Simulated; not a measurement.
# C₂H₇AlBNO: reading failed and doubtful runs

Aim: try 3 inputs for C₂H₇AlBNO as typed, read how each ends, and find what has to change.

Method: the settings change from run to run; program: unnamed code, Gaussian basis.

**1. The relaxed structure**

The geometry comes from an earlier relaxation with PBE0-D4 in a triple-zeta def2 set; it is a stationary point, not always the lowest conformer.

13 atoms, charge 0, spin multiplicity 1.

Atoms are counted from 1 here; the program's logs count them from 0.

Bond lengths: B1–C2 1.616 Å, B1–C3 1.696 Å, B1–Al6 2.104 Å, B1–H7 1.266 Å, B1–H8 1.194 Å, C2–C3 1.466 Å, C2–H9 1.083 Å, C2–H10 1.084 Å, C3–N4 1.433 Å, C3–O5 1.422 Å, C3–Al6 2.051 Å, N4–H11 1.012 Å, N4–H12 1.015 Å, O5–Al6 1.719 Å, Al6–H7 1.865 Å, Al6–H13 1.564 Å. Angles: C2–B1–C3 52.5°, C2–B1–Al6 107.3°, C2–B1–H7 110.4°, C2–B1–H8 125.2°, C3–B1–Al6 64.3°, C3–B1–H7 110.7°, C3–B1–H8 127.1°, Al6–B1–H7 61.4°, Al6–B1–H8 119.7°, H7–B1–H8 115.8°, B1–C2–C3 66.6°, B1–C2–H9 118.4°, B1–C2–H10 115.2°, C3–C2–H9 116.7°, C3–C2–H10 116.7°, H9–C2–H10 114.9°, B1–C3–C2 61.0°, B1–C3–N4 119.0° and more.

As a file:

```
B    -1.01600    0.05485    0.50892
C    -0.82329    0.33710   -1.07074
C     0.42700    0.00669   -0.38115
N     1.11941   -1.24079   -0.51607
O     1.30635    1.08537   -0.08957
Al    0.68654    0.80770    1.48952
H    -1.11452    1.14604    1.14304
H    -1.60626   -0.87248    0.97617
H    -0.92654    1.35419   -1.42952
H    -1.23182   -0.42244   -1.72801
H     0.47928   -2.01856   -0.42206
H     1.55988   -1.29898   -1.42915
H     1.16037    1.02649    2.96361
```

**2. Attempt 1**

in.yaml reads:

```yaml
crystal:
  periodic: [false, false, false]
  atoms:
    - {symbol: B, position_ang: [-1.016000, 0.054852, 0.508921]}
    - {symbol: C, position_ang: [-0.823291, 0.337098, -1.070738]}
    - {symbol: C, position_ang: [0.427003, 0.006693, -0.381150]}
    - {symbol: N, position_ang: [1.119410, -1.240785, -0.516069]}
    - {symbol: O, position_ang: [1.306352, 1.085371, -0.089568]}
    - {symbol: Al, position_ang: [0.686538, 0.807699, 1.489523]}
    - {symbol: H, position_ang: [-1.114525, 1.146041, 1.143039]}
    - {symbol: H, position_ang: [-1.606260, -0.872476, 0.976166]}
    - {symbol: H, position_ang: [-0.926536, 1.354192, -1.429523]}
    - {symbol: H, position_ang: [-1.231825, -0.422439, -1.728011]}
    - {symbol: H, position_ang: [0.479281, -2.018555, -0.422058]}
    - {symbol: H, position_ang: [1.559882, -1.298981, -1.429145]}
    - {symbol: H, position_ang: [1.160370, 1.026488, 2.963611]}
basis:
  gaussian: {orbitals: aug-cc-pVDZ, final_grid: {core_spheres: 1, valence_spheres: 1, degree: 1}}
magnetization: {spin_polarized: true, initial_magnetization: 2}
hamiltonian: {xc: {name: wB97M-V}}
```

Started as:

```sh
> dft run in.yaml --threads 4 --pin off --events-out ev --progress --plain --max-ram 10444MiB
```

Log, cut to the lines that bear on the results:

```text
Functional definition: wB97M-V
  name "wB97M-V"
  cite "Mardirossian & Head-Gordon, J. Chem. Phys. 144, 214110 (2016) doi:10.1063/1.4952647"
  cite "Becke, J. Chem. Phys. 107, 8554 (1997) doi:10.1063/1.475007"
  cite "Vydrov & Van Voorhis, J. Chem. Phys. 133, 244103 (2010) doi:10.1063/1.3521275"
  # Of w^i u^j: cxij and so on, Table III.
[...]
  gx(w, u) = 1 - cx + cx01*u + cx10*w
  gss(w, u) = css00 + css04*u^4 + css10*w + css20*w^2 + css43*w^4*u^3
  gos(w, u) = cos00 + cos10*w + (cos20 + cos21*u)*w^2 + (cos60 + cos61*u)*w^6
[...]
      + integral(e_c_pw_mod_opposite_spin*gos(b97_w_opposite, b97_u_opposite)) + vv10(b, c)
1839 factors; their error is unknown
855 factors; integrals over basis functions are off by at most 4.3e-6 eV
[...]
mean field -12955.24629601 eV, -476.0965199969 hartree, gradient 2.8e-5 eV, S^2 2.008879; 6 other end points of the search recorded, 0 dependent functions left out
reference -12955.24631828 eV, -476.0965208156 hartree; 27, 25 occupied and 178, 180 virtual orbitals, 1839 factors
Total energy: -12955.24631828 eV, -476.0965208156 hartree
```

Wall time 52 s (4 threads of Intel Xeon 6975P-C, shared host); peak memory 1.4 GiB.

**Diagnosis.** The run converged, but a converged run isn't a right one. The integration grid is far too coarse. It also asks for charge 0 and multiplicity 3, another species or state than the molecule above. Its energy carries the error of the grid. Fix: drop final_grid and take the default grid, and set charge and spin to those of the species named.

**3. Attempt 2**

in.yaml reads:

```yaml
crystal:
  periodic: [false, false, false]
  atoms:
    - {symbol: B, position_ang: [-0.621628, 0.066370, 0.307717]}
    - {symbol: C, position_ang: [-0.639891, 0.171336, -0.576744]}
    - {symbol: C, position_ang: [0.247050, 0.004141, -0.323372]}
    - {symbol: N, position_ang: [0.787388, -0.854828, -0.362806]}
    - {symbol: O, position_ang: [0.858821, 0.746329, -0.082239]}
    - {symbol: Al, position_ang: [0.436273, 0.668267, 0.852056]}
    - {symbol: H, position_ang: [-0.775667, 0.721104, 0.748936]}
    - {symbol: H, position_ang: [-1.123919, -0.610723, 0.682744]}
    - {symbol: H, position_ang: [-0.550921, 0.803768, -0.947528]}
    - {symbol: H, position_ang: [-0.870205, -0.292170, -1.192268]}
    - {symbol: H, position_ang: [0.339026, -1.190829, -0.266377]}
    - {symbol: H, position_ang: [1.148627, -0.754718, -0.896753]}
    - {symbol: H, position_ang: [0.759756, 0.724645, 1.699792]}
basis:
  gaussian: {orbitals: def2-SVPD}
hamiltonian: {xc: {name: SPW92}}
accuracy: high
```

Same command.

Log:

```text
Functional definition: SPW92
  name "SPW92"
  cite "Dirac, Proc. Camb. Phil. Soc. 26, 376 (1930) doi:10.1017/S0305004100016108"
  cite "Slater, Phys. Rev. 81, 385 (1951) doi:10.1103/PhysRev.81.385"
  cite "Perdew & Wang, Phys. Rev. B 45, 13244 (1992) doi:10.1103/PhysRevB.45.13244"
  exchange = slater_x
  correlation = pw_c
3297 factors; integrals over basis functions are off by at most 3.5e-9 eV
mean field evaluation 1: about -12695.3145 eV, gradient 2.0e2 eV
mean field evaluation 2: about -11934.8808 eV, gradient 5.3e2 eV
mean field evaluation 4: about -12763.3832 eV, gradient 4.9e1 eV
mean field evaluation 8: about -12767.0999 eV, gradient 8.7e-1 eV
mean field evaluation 16: about -12767.0879 eV, gradient 1.4e-4 eV
mean field -12767.08787381 eV, -469.1818255195 hartree, gradient 1.7e-8 eV, S^2 0.000000; 0 other end points of the search recorded, 0 dependent functions left out
reference -12767.08787848 eV, -469.1818256912 hartree; 26, 26 occupied and 157, 157 virtual orbitals, 3297 factors
Total energy: -12767.08787848 eV, -469.1818256912 hartree
```

Run time: 3.7 s. Hardware: 4 threads of Intel Xeon 6975P-C, shared host; peak memory 0.88 GiB.

What is wrong: It ended without an error, which proves nothing about the input. The geometry is squeezed well below its size. The shortest distance is 0.57 Å (N4–H11), against 1.01 Å in the relaxed molecule. Its coordinates are also moved off the relaxed structure. Its energy is no property of the relaxed molecule. Cure: use the relaxed coordinates.

**4. Attempt 3**

in.yaml reads:

```yaml
crystal:
  periodic: [false, false, false]
  atoms:
    - {symbol: B, position_ang: [-1.016000, 0.054852, 0.508921]}
    - {symbol: C, position_ang: [-0.823291, 0.337098, -1.070738]}
    - {symbol: C, position_ang: [0.427003, 0.006693, -0.381150]}
    - {symbol: N, position_ang: [1.119410, -1.240785, -0.516069]}
    - {symbol: O, position_ang: [1.306352, 1.085371, -0.089568]}
    - {symbol: Al, position_ang: [0.686538, 0.807699, 1.489523]}
    - {symbol: H, position_ang: [-1.114525, 1.146041, 1.143039]}
    - {symbol: H, position_ang: [-1.606260, -0.872476, 0.976166]}
    - {symbol: H, position_ang: [-0.926536, 1.354192, -1.429523]}
    - {symbol: H, position_ang: [-1.231825, -0.422439, -1.728011]}
    - {symbol: H, position_ang: [0.479281, -2.018555, -0.422058]}
    - {symbol: H, position_ang: [1.559882, -1.298981, -1.429145]}
    - {symbol: H, position_ang: [1.160370, 1.026488, 2.963611]}
basis:
  gaussian: {orbitals: "6-31G*", final_grid: {core_spheres: 8, valence_spheres: 7, degree: 23}}
magnetization: {spin_polarized: true, initial_magnetization: 4}
hamiltonian: {xc: {name: B3LYP}, dispersion: d3bj}
output: {forces: true}
```

The command is unchanged.

Log, cut to the lines that bear on the results:

```text
Functional definition: B3LYP
  name "B3LYP"
  cite "Stephens, Devlin, Chabalowski & Frisch, J. Phys. Chem. 98, 11623 (1994) doi:10.1021/j100096a001"
  cite "Becke, Phys. Rev. A 38, 3098 (1988) doi:10.1103/PhysRevA.38.3098"
  cite "Lee, Yang & Parr, Phys. Rev. B 37, 785 (1988) doi:10.1103/PhysRevB.37.785"
  cite "Vosko, Wilk & Nusair, Can. J. Phys. 58, 1200 (1980) doi:10.1139/p80-159"
[...]
1083 factors; integrals over basis functions are off by at most 9.3e-4 eV
[...]
mean field -12987.52529877 eV, -477.2827514691 hartree, gradient 2.3e-5 eV, S^2 6.007607; 5 other end points of the search recorded, 0 dependent functions left out
[...]
reference -12987.52557063 eV, -477.2827614598 hartree; 28, 24 occupied and 80, 84 virtual orbitals, 1083 factors
Total energy: -12988.07102401 eV, -477.3028065018 hartree
[...]
Atom 3 at     1.119410    -1.240785    -0.516069 Å, force    -1.428763     0.897142    -0.361466 eV/Å
Atom 4 at     1.306352     1.085371    -0.089568 Å, force    -1.209506    -2.334515    -2.732962 eV/Å
Atom 5 at     0.686538     0.807699     1.489523 Å, force     0.186824     1.873849     4.875870 eV/Å
Atom 6 at    -1.114525     1.146041     1.143039 Å, force    -0.060141    -0.678952    -0.703961 eV/Å
Atom 7 at    -1.606260    -0.872476     0.976166 Å, force     0.346486    -0.235621    -0.495357 eV/Å
Atom 8 at    -0.926536     1.354192    -1.429523 Å, force     0.114465     0.349837     0.169051 eV/Å
Atom 9 at    -1.231825    -0.422439    -1.728011 Å, force    -0.033850    -0.130789    -0.129330 eV/Å
Atom 10 at     0.479281    -2.018555    -0.422058 Å, force    -0.282152    -0.483987     0.231115 eV/Å
Atom 11 at     1.559882    -1.298981    -1.429145 Å, force     0.593491     0.059840     0.032852 eV/Å
Atom 12 at     1.160370     1.026488     2.963611 Å, force     1.438522     0.402180     2.315826 eV/Å
Dipole moment:    -0.256649    -0.736997    -1.134887 e Å
```

It took 3.1 s on 4 threads of Intel Xeon 6975P-C, shared host; peak memory 0.53 GiB.

What is wrong: The run converged, but a converged run isn't a right one. The spin is set far too high for this molecule. It asks for 4 unpaired electrons; the ground state has 0. Its energy belongs to an excited spin state, not the ground state. Cure: set initial_magnetization back to that of the ground state.

**5. How the tries ended**

| attempt | level | ended | cause | time |
| --- | --- | --- | --- | --- |
| 1 | wB97M-V/aug-cc-pVDZ | converged | the integration grid is far too coarse | 52 s |
| 2 | SPW92/def2-SVPD | converged | the geometry is squeezed well below its size | 3.7 s |
| 3 | B3LYP/6-31G* | converged | the spin is set far too high for this molecule | 3.1 s |

**Reading.** 3 converged. The dangerous case is the input that converges on a wrong geometry, charge, spin, basis or grid: often only a look at the input shows it.
